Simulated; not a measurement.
# AlBW: one candidate structure, part 2 of 2

Aim: relax AlBW from this start, structure reported for this formula (Cmcm, No. 63), and see where it ends.

DFT PBE, scalar-relativistic, plane waves, PAW.

## Step 4: The relaxation

input.yaml

```yaml
crystal:
  lattice:
    - [1.614183476, -6.983005458, 0.0]
    - [1.614183476, 6.983005458, 0.0]
    - [0.0, 0.0, 3.1191219199]
  atoms:
    - { symbol: Al, position: [0.6999374548, 0.3000625452, 0.75] }
    - { symbol: Al, position: [0.3000625452, 0.6999374548, 0.25] }
    - { symbol: B, position: [0.5341881387, 0.4658118613, 0.75] }
    - { symbol: B, position: [0.4658118613, 0.5341881387, 0.25] }
    - { symbol: W, position: [0.0901738341, 0.9098261659, 0.25] }
    - { symbol: W, position: [0.9098261659, 0.0901738341, 0.75] }
basis:
  ecutwfc: 420
kpoints:
  mp_grid: { grid: [12, 12, 12] }
hamiltonian:
  xc: pbe
scf:
  occupations: { method: gaussian, width: 0.1 }
output:
  forces: true
  stress: true
  eigenvalues: true
relax:
  adjacent_minimum: "off"
  f_tol: 0.01
  max_steps: 80
  cell: { stress_tol: 0.05 }
```

On the command line:

```console
> dft run input.yaml --threads 1 --pin off --max-ram 2560MiB --backend cpu --events-out ev --progress --plain --runs-dir out
```

Log:

```text
Warning: RAYON_NUM_THREADS=1 ignored (pool sized by the plan → 1); use --threads N
basis.fft_grid_basis auto: the FFT boxes are laid along the combinations [[1, 1, 0], [0, 1, 0], [0, 0, 1]] of the cell's own vectors, 3.228, 7.167 and 3.119 Å long. The dense box has 24×48×24 points. Along the cell's own vectors, as sized, it would have 48×48×24, 2.00 times as many. Of the 8 symmetry operations that the crystal satisfies within crystal.symmetry.tolerance (time reversal apart; of a slab, those that keep its plane) the dense box along the cell's own vectors carries 8, and the one as laid loses 4 of those. basis.fft_grid_basis: typed keeps the cell's own vectors: state it where this run's energies or levels are differenced outside the engine with another run's, or held beside a run that keeps those vectors.
Engine: dft, aarch64-unknown-linux-gnu
Pseudopotentials: kind: paw
Pseudopotential: Al, paw, valence charge 3, recommended cutoff 420 eV (normal), Al.paw
Pseudopotential: B, paw, valence charge 3, recommended cutoff 420 eV (normal), B.paw
Pseudopotential: W, paw, valence charge 14, recommended cutoff 420 eV (normal), W.paw
Functional definition: PBE
  parameter kappa = 0.804
  parameter beta = 0.06672455060314922
  exchange = pbe_x(kappa = kappa, mu = beta*pi^2/3)
  correlation = pbe_c(beta = beta)
Crystal: 6 atoms, lattice volume = 70.317 Å³
Basis set: ecut = 420 eV, 1377 PW (Γ), FFT grids on a1+a2, a2, a3, exchange–correlation on 48×96×48 points (8 copies of the dense FFT grid, shifted against one another)
Bands: 26, of which v1, the nominal top of the filled ones, is band 20 counted from 1 (19 counted from 0)
Symmetry: 8 space group operations
Space group: Cmcm (ITA 63), of the structure as read, at distance tolerance 4.1e-5 Å
k-points: 301 of 1728
Non-local potential: Al, projectors of the file, l = 0: 2, l = 1: 2, l = 2: 1
Non-local potential: B, projectors of the file, l = 0: 2, l = 1: 2, l = 2: 1
Non-local potential: W, projectors of the file, l = 0: 3, l = 1: 2, l = 2: 2, l = 3: 1
PAW form: soft (Blöchl's): semilocal exchange-correlation on the pseudo side does not see the compensation charge
PAW one-centre angular grid: Al, 110 points (default); XC on 64 Gauss nodes
PAW one-centre angular grid: B, 110 points (default); XC on 64 Gauss nodes
PAW one-centre angular grid: W, 590 points (default); XC on 64 Gauss nodes
Initial density: superposition of atomic densities (neutral atoms: chi_scale 0, normalization atom), corrected by the library's trained network
Initial wavefunctions: pseudopotential atomic-orbital guess
Functional: x = pbe(κ = 0.804, μ = 0.2195149727645171), c = pbe(β = 0.06672455060314922)
SCF iter   1: F=—  HF=-22158.283883 eV  |F-HF|=—  |Δ(HF+E_count)|=         —  Δρ=2.24e-3  dr2=4.73e-3  ethr=1.77e-3  ⟨swp⟩=6.1  Hψ=38363  notcnv=0
preconditioner: auto → Kerker (q_TF=auto, 2.483 Å⁻¹)  [metal: Δε(μ)=0.001 eV  Ē_g=7.514 eV  σ=0.100 eV  W_gap=0.01  n_scr=18 (ndim 8)  ℏωp=21.7 eV  f_vac=0.000  D(μ)=1.26/eV (n_scr^D=4)]
SCF iter   2: F=—  HF=-22158.283755 eV  |F-HF|=—  |Δ(HF+E_count)|=   1.28e-4  Δρ=1.34e-3  dr2=2.31e-3  ethr=1.18e-5  ⟨swp⟩=1.5  Hψ=10845  notcnv=0
SCF iter   3: F=—  HF=-22158.283653 eV  |F-HF|=—  |Δ(HF+E_count)|=   1.02e-4  Δρ=2.52e-4  dr2=4.15e-5  ethr=5.78e-6  ⟨swp⟩=2.1  Hψ=9391  notcnv=0
SCF iter   4: F=—  HF=-22158.283604 eV  |F-HF|=—  |Δ(HF+E_count)|=   4.96e-5  Δρ=5.00e-5  dr2=5.96e-6  ethr=1.04e-7  ⟨swp⟩=2.0  Hψ=10995  notcnv=0
SCF iter   5: F=—  HF=-22158.283603 eV  |F-HF|=—  |Δ(HF+E_count)|=   8.65e-7  Δρ=1.47e-5  dr2=8.22e-7  ethr=1.49e-8  ⟨swp⟩=1.7  Hψ=8331  notcnv=0
SCF iter   6: F=-22158.283603 eV  HF=-22158.283603 eV  |F-HF|=5.09e-8  |Δ(HF+E_count)|=   1.22e-7  Δρ=4.51e-6  dr2=5.64e-8  ethr=2.50e-10  ⟨swp⟩=7.5  Hψ=35589  notcnv=0
SCF 1 converged in 6 iterations: F = -22158.283603 eV  dr2 = 5.64e-8
relax step   1: F+E_penalty+E_count = -22158.28360255 eV  Δ(F+E_penalty+E_count) = +0.000e0 eV  max|allowed force component| = 1.998e-2 eV/Å  Δτ_max = 0.0000 Å  P = +0.053 GPa  Ω = 70.317 Å³  (6 SCF iters, dr2 threshold 1.00e-7 eV, accepted)
Crystal: 6 atoms, lattice volume = 70.318 Å³
Initial density: handed on by an earlier stage of this run
Initial wavefunctions: those handed on with the density
iter 1 solved again at ethr=2.38e-7 eV; its pass at ethr=3.10e-3 eV (dr2=9.53e-5 eV) is discarded
SCF iter   1: F=—  HF=-22158.284227 eV  |F-HF|=—  |Δ(HF+E_count)|=         —  Δρ=4.89e-4  dr2=1.61e-4  ethr=2.38e-7  ⟨swp⟩=3.2  Hψ=43733  notcnv=0
preconditioner: auto → Kerker (q_TF=auto, 2.483 Å⁻¹)  [metal: Δε(μ)=0.004 eV  Ē_g=7.514 eV  σ=0.100 eV  W_gap=0.03  n_scr=18 (ndim 8)  ℏωp=21.7 eV  f_vac=0.000  D(μ)=1.22/eV (n_scr^D=2)]
SCF iter   2: F=—  HF=-22158.284143 eV  |F-HF|=—  |Δ(HF+E_count)|=   8.48e-5  Δρ=2.81e-4  dr2=5.80e-5  ethr=2.38e-7  ⟨swp⟩=1.3  Hψ=8285  notcnv=0
SCF iter   3: F=—  HF=-22158.284123 eV  |F-HF|=—  |Δ(HF+E_count)|=   1.93e-5  Δρ=3.56e-5  dr2=8.86e-7  ethr=1.45e-7  ⟨swp⟩=2.7  Hψ=12893  notcnv=0
iter 4 did not close the SCF: its close was put off for the readings that it lacked (scf_convergence_deferred on its scf_iter line)
SCF iter   4: F=-22158.284123 eV  HF=-22158.284123 eV  |F-HF|=7.63e-9  |Δ(HF+E_count)|=   2.62e-7  Δρ=4.91e-6  dr2=1.49e-8  ethr=2.22e-9  ⟨swp⟩=2.4  Hψ=11722  notcnv=0
iter 5 did not close the SCF: its close was put off for the readings that it lacked (scf_convergence_deferred on its scf_iter line)
SCF iter   5: F=-22158.284123 eV  HF=-22158.284123 eV  |F-HF|=5.13e-10  |Δ(HF+E_count)|=   2.42e-9  Δρ=8.90e-7  dr2=7.99e-10  ethr=3.72e-11  ⟨swp⟩=2.6  Hψ=12668  notcnv=0
SCF iter   6: F=-22158.284123 eV  HF=-22158.284123 eV  |F-HF|=1.46e-11  |Δ(HF+E_count)|=  1.27e-10  Δρ=1.57e-7  dr2=2.35e-11  ethr=2.00e-12  ⟨swp⟩=1.1  Hψ=19462  notcnv=0
SCF 2 converged in 6 iterations: F = -22158.284123 eV  dr2 = 2.35e-11
relax step   2: F+E_penalty+E_count = -22158.28412298 eV  Δ(F+E_penalty+E_count) = -5.204e-4 eV  max|allowed force component| = 1.654e-2 eV/Å  Δτ_max = 0.0013 Å  P = +0.032 GPa  Ω = 70.318 Å³  energy of the carried Pulay correction = -1.316e-6 eV  (6 SCF iters, dr2 threshold 6.00e-7 eV, accepted)
Crystal: 6 atoms, lattice volume = 70.341 Å³
iter 1 solved again at ethr=8.65e-8 eV; its pass at ethr=3.10e-3 eV (dr2=3.46e-5 eV) is discarded
SCF iter   1: F=—  HF=-22158.284206 eV  |F-HF|=—  |Δ(HF+E_count)|=         —  Δρ=1.35e-4  dr2=3.66e-5  ethr=8.65e-8  ⟨swp⟩=2.3  Hψ=39911  notcnv=0
preconditioner: auto → Kerker (q_TF=auto, 2.483 Å⁻¹)  [metal: Δε(μ)=0.005 eV  Ē_g=7.513 eV  σ=0.100 eV  W_gap=0.03  n_scr=18 (ndim 8)  ℏωp=21.7 eV  f_vac=0.000  D(μ)=1.24/eV (n_scr^D=2)]
SCF iter   2: F=—  HF=-22158.284154 eV  |F-HF|=—  |Δ(HF+E_count)|=   5.27e-5  Δρ=7.92e-5  dr2=1.41e-5  ethr=8.65e-8  ⟨swp⟩=1.0  Hψ=7826  notcnv=0
SCF iter   3: F=—  HF=-22158.284151 eV  |F-HF|=—  |Δ(HF+E_count)|=   2.72e-6  Δρ=1.14e-5  dr2=3.89e-7  ethr=3.53e-8  ⟨swp⟩=2.2  Hψ=9772  notcnv=0
iter 4 did not close the SCF: its close was put off for the readings that it lacked (scf_convergence_deferred on its scf_iter line)
SCF iter   4: F=-22158.284151 eV  HF=-22158.284151 eV  |F-HF|=2.03e-9  |Δ(HF+E_count)|=   1.04e-7  Δρ=3.25e-6  dr2=5.30e-9  ethr=9.73e-10  ⟨swp⟩=2.0  Hψ=10258  notcnv=0
iter 5 did not close the SCF: its close was put off for the readings that it lacked (scf_convergence_deferred on its scf_iter line)
SCF iter   5: F=-22158.284151 eV  HF=-22158.284151 eV  |F-HF|=9.46e-11  |Δ(HF+E_count)|=  9.53e-10  Δρ=4.86e-7  dr2=1.84e-10  ethr=1.33e-11  ⟨swp⟩=2.0  Hψ=11027  notcnv=0
SCF iter   6: F=-22158.284151 eV  HF=-22158.284151 eV  |F-HF|=3.64e-12  |Δ(HF+E_count)|=  2.91e-11  Δρ=7.59e-8  dr2=4.85e-12  ethr=1.00e-12  ⟨swp⟩=1.4  Hψ=18179  notcnv=0
SCF 3 converged in 6 iterations: F = -22158.284151 eV  dr2 = 4.85e-12
relax step   3: F+E_penalty+E_count = -22158.28415084 eV  Δ(F+E_penalty+E_count) = -2.787e-5 eV  max|allowed force component| = 9.098e-3 eV/Å  Δτ_max = 0.0011 Å  P = -0.017 GPa  Ω = 70.341 Å³  energy of the carried Pulay correction = -1.867e-5 eV  (6 SCF iters, dr2 threshold 7.81e-8 eV, accepted)
Initial wavefunctions: pseudopotential atomic-orbital guess (no wavefunctions were taken with the density)
iter 1 solved again at ethr=9.16e-8 eV; its pass at ethr=3.10e-3 eV (dr2=3.66e-5 eV) is discarded
SCF iter   1: F=—  HF=-22158.284219 eV  |F-HF|=—  |Δ(HF+E_count)|=         —  Δρ=4.88e-5  dr2=3.95e-8  ethr=9.16e-8  ⟨swp⟩=3.3  Hψ=58411  notcnv=0
SCF iter   2: F=—  HF=-22158.284172 eV  |F-HF|=—  |Δ(HF+E_count)|=   4.73e-5  Δρ=2.48e-5  dr2=1.01e-8  ethr=9.87e-11  ⟨swp⟩=2.7  Hψ=14674  notcnv=0
SCF iter   3: F=—  HF=-22158.284172 eV  |F-HF|=—  |Δ(HF+E_count)|=   6.16e-7  Δρ=1.80e-6  dr2=9.81e-11  ethr=2.53e-11  ⟨swp⟩=1.0  Hψ=7826  notcnv=0
iter 4 did not close the SCF: its close was put off for the readings that it lacked (scf_convergence_deferred on its scf_iter line)
SCF iter   4: F=-22158.284172 eV  HF=-22158.284172 eV  |F-HF|=7.28e-12  |Δ(HF+E_count)|=   3.09e-9  Δρ=2.42e-7  dr2=1.52e-11  ethr=1.00e-12  ⟨swp⟩=1.2  Hψ=7911  notcnv=0
iter 5 did not close the SCF: its close was put off for the readings that it lacked (scf_convergence_deferred on its scf_iter line)
SCF iter   5: F=-22158.284172 eV  HF=-22158.284172 eV  |F-HF|=1.46e-11  |Δ(HF+E_count)|=  3.27e-11  Δρ=5.24e-8  dr2=1.24e-12  ethr=1.00e-12  ⟨swp⟩=1.0  Hψ=7826  notcnv=0
iter 6 did not close the SCF: its close was put off for the readings that it lacked (scf_convergence_deferred on its scf_iter line)
SCF iter   6: F=-22158.284172 eV  HF=-22158.284172 eV  |F-HF|=1.82e-11  |Δ(HF+E_count)|=  1.82e-11  Δρ=2.36e-8  dr2=2.67e-13  ethr=1.00e-12  ⟨swp⟩=1.0  Hψ=7826  notcnv=0
iter 7 did not close the SCF: its close was put off for the readings that it lacked (scf_convergence_deferred on its scf_iter line)
SCF iter   7: F=-22158.284172 eV  HF=-22158.284172 eV  |F-HF|=3.64e-12  |Δ(HF+E_count)|=  7.28e-12  Δρ=9.04e-9  dr2=3.72e-14  ethr=1.00e-12  ⟨swp⟩=1.0  Hψ=7826  notcnv=0
SCF iter   8: F=-22158.284172 eV  HF=-22158.284172 eV  |F-HF|=3.64e-12  |Δ(HF+E_count)|=    0.00e0  Δρ=2.22e-9  dr2=2.46e-15  ethr=1.00e-12  ⟨swp⟩=1.7  Hψ=18028  notcnv=0
SCF 4 converged in 8 iterations: F = -22158.284172 eV  dr2 = 2.46e-15
relax step   4: F+E_penalty+E_count = -22158.28417221 eV  Δ(F+E_penalty+E_count) = -2.137e-5 eV  max|allowed force component| = 9.096e-3 eV/Å  Δτ_max = 0.0000 Å  P = -0.016 GPa  Ω = 70.341 Å³  stress off target by 2.00e-2 GPa  SCF on the basis re-selected at this cell (its energy is not comparable with the rows above)  (8 SCF iters)
basis re-selected at this cell: Δ(F+E_penalty+E_count) = -2.137e-5 eV, ΔP = +0.000 GPa vs the last step (what re-selecting the basis moved, of the pressure what is left beyond the Pulay correction that the steps carried, after the strain that the cell walked since its last selection, with what the two solves' SCF thresholds leave and, on support functions, any second-order correction that the steps lacked; it is no measure of the basis error at this ecutwfc). This SCF's stress stands 2.00e-2 GPa from its target on what of the cell is left free (relax.cell.stress_tol is 5.00e-2 GPa) and its largest allowed force component is 9.10e-3 eV/Å (relax.f_tol is 1.00e-2 eV/Å): within both
SCF converged after 8 iterations
Free energy (F): -22158.284172 eV
Harris-Foulkes:  -22158.284172 eV  (|F-HF|=3.64e-12)
Internal energy: -22158.277990 eV  (E = F + TS)
E sigma→0 (E₀):  -22158.281081 eV
Entropy (-TS):   -0.006182 eV (-1.030 meV/atom)
Fermi energy:    16.600408 eV
--- Per-component energies (eV) ---
  E_band       = -222.435627
  E_kinetic    = 1054.196963
  E_local      = -2438.115687  (includes V_loc(G=0)·N_el)
  E_nonlocal   = 43.430659
  E_hartree    = 1000.120990
  E_xc         = -682.157446
  E_vxc        = -617.867582  (∫ρ·V_xc dr)
  E_paw        = -18218.048730  (= ΣΔE_a)
  E_vpaw       = -264.321847  (= ΣTr[D̂ρ^β])
  E_aug_tail   = -0.000113  (compensation charges beyond the density's cutoff)
  E_ewald      = -2917.704625
  E_smearing   = -0.006182  (= −TS)
  E_closure    = 0.000000  (closes the sum)
  Σ components = -22158.284172   (vs F -22158.284172, Δ=0.00e0)
--- Forces (eV/Å), atoms counted from 1 ---
  atom   1  Al    -0.00000000     0.00238590     0.00000000
  atom   2  Al     0.00000000    -0.00238590    -0.00000000
  atom   3  B     -0.00000000     0.00483815     0.00000000
  atom   4  B      0.00000000    -0.00483815    -0.00000000
  atom   5  W      0.00000000    -0.00909568     0.00000000
  atom   6  W     -0.00000000     0.00909568    -0.00000000
  max |Σ_I F_I| component: 1.73e-17 eV/Å
--- Stress (GPa, compression-positive) ---
       -0.009561      -0.000000       0.000000
       -0.000000      -0.019719       0.000000
        0.000000       0.000000      -0.020042
  P = ⅓ Tr σ = -0.0164 GPa (-0.164 kbar)
--- Band table (eV; the first three rows and the last of 301) ---
  k-point 0: bands = ["-57.7083", "-57.6857", "-22.1393", "-22.0211", "-21.9665", "-21.9317", "-21.8381", "-21.8103", "2.8373", "6.5636", "6.8130", "11.8344", "11.9624", "11.9962", "12.0934", "12.5561", "13.5273", "15.9433", "16.6440", "16.9398", "17.5976", "17.6801", "18.6079", "18.9017", "19.7556", "20.0939"]
  k-point 1: bands = ["-57.7072", "-57.6854", "-22.1353", "-22.0183", "-21.9655", "-21.9553", "-21.8553", "-21.8076", "2.9444", "6.6987", "6.8916", "11.1080", "11.9039", "11.9763", "12.6140", "12.8237", "13.5304", "15.6740", "16.3890", "16.7538", "17.0773", "17.4414", "18.9832", "19.2660", "19.7325", "20.6161"]
  k-point 2: bands = ["-57.7041", "-57.6845", "-22.1270", "-22.0132", "-22.0102", "-21.9629", "-21.8985", "-21.8074", "3.2573", "7.0893", "7.1268", "10.0968", "12.0079", "12.0790", "12.7448", "13.0387", "13.7419", "14.8922", "15.9306", "16.4579", "16.7005", "16.9664", "19.0420", "19.5857", "19.9783", "20.0234"]
  k-point 300: bands = ["-57.6860", "-57.6860", "-22.2134", "-22.2134", "-21.9645", "-21.9645", "-21.8949", "-21.8949", "6.0579", "6.0579", "9.0339", "9.0339", "11.6259", "11.6259", "12.3686", "12.3686", "12.7534", "12.7534", "16.3205", "16.3205", "16.7709", "16.7709", "18.6814", "18.6814", "19.7465", "19.7465"]
--- Relaxed structure (3 steps of the walk, 3 accepted, 1 SCFs on fresh bases) ---
  F+E_penalty+E_count = -22158.28417221 eV   max|allowed force component| = 9.096e-3 eV/Å   (the final SCF, on the basis selected at the relaxed cell)
  cell:  # Å, volume = 70.3413 Å³
    - [1.6098336681175307, -6.997624060670472, 0.0]
    - [1.6098336681175307, 6.997624060670472, 0.0]
    - [0.0, 0.0, 3.1221133818128184]
  atoms:
    - { symbol: Al, position: [0.6999022645538983, 0.30009773544610174, 0.7500000000000001] }
    - { symbol: Al, position: [0.30009773544610174, 0.6999022645538983, 0.25000000000000006] }
    - { symbol: B, position: [0.5341026807336777, 0.4658973192663223, 0.7500000000000001] }
    - { symbol: B, position: [0.4658973192663223, 0.5341026807336777, 0.25000000000000006] }
    - { symbol: W, position: [0.0901329761931553, 0.9098670238068447, 0.25000000000000006] }
    - { symbol: W, position: [0.9098670238068447, 0.0901329761931553, 0.7500000000000001] }
```

Wall time 2.3 min (1 thread of Arm Neoverse V1, shared host); peak memory 0.68 GiB.

Relaxation path:

```csv
step,energy from step 1 (eV/cell),largest force component (eV/Å),pressure (GPa),volume (Å³)
1,0.0000,0.0200,0.05,70.32
2,-0.0005,0.0165,0.03,70.32
3,-0.0005,0.0091,-0.02,70.34
4,-0.0006,0.0091,-0.02,70.34
```

Step 1 is the start. Step 4 repeats the geometry before it on a plane-wave basis chosen anew for that cell, so its energy need not be comparable with the rows above.

Lengths and angles in the start's conventional setting:

|  | before | after | change |
| --- | --- | --- | --- |
| a (Å) | 3.228 | 3.220 | -0.3 % |
| b (Å) | 13.966 | 13.995 | +0.2 % |
| c (Å) | 3.119 | 3.122 | +0.1 % |
| volume (Å³/atom) | 11.72 | 11.72 | 0.0 % |
| shortest distance (Å) | 1.829 | 1.830 | +0.1 % |
| space group (0.01 Å) | Cmcm | Cmcm | same |

Forces and stress were held to the start's 8 operations: a distortion of lower symmetry was not tested.

## Step 5: Results

What follows sums up all 2 parts. Changes of volume or cell count from the first structure of part 1.

Formation energies count from the elements, computed with the same settings in runs not shown here.

| quantity | value |
| --- | --- |
| cell (conventional) | a = 3.220 Å, b = 13.995 Å, c = 3.122 Å, α = 90.00°, β = 90.00°, γ = 90.00° |
| space group | Cmcm (No. 63) |
| volume | 11.72 Å³/atom |
| gap on the mesh | none (metal) |
| formation energy from the elements | -0.299 eV/atom |

In words: The space group stayed Cmcm, and from the first guess the volume went from 11.51 to 11.72 Å³/atom. With -0.30 eV/atom it lies under the elements, which doesn't yet make it stable against other compounds of them. The runs treat W without spin-orbit coupling.
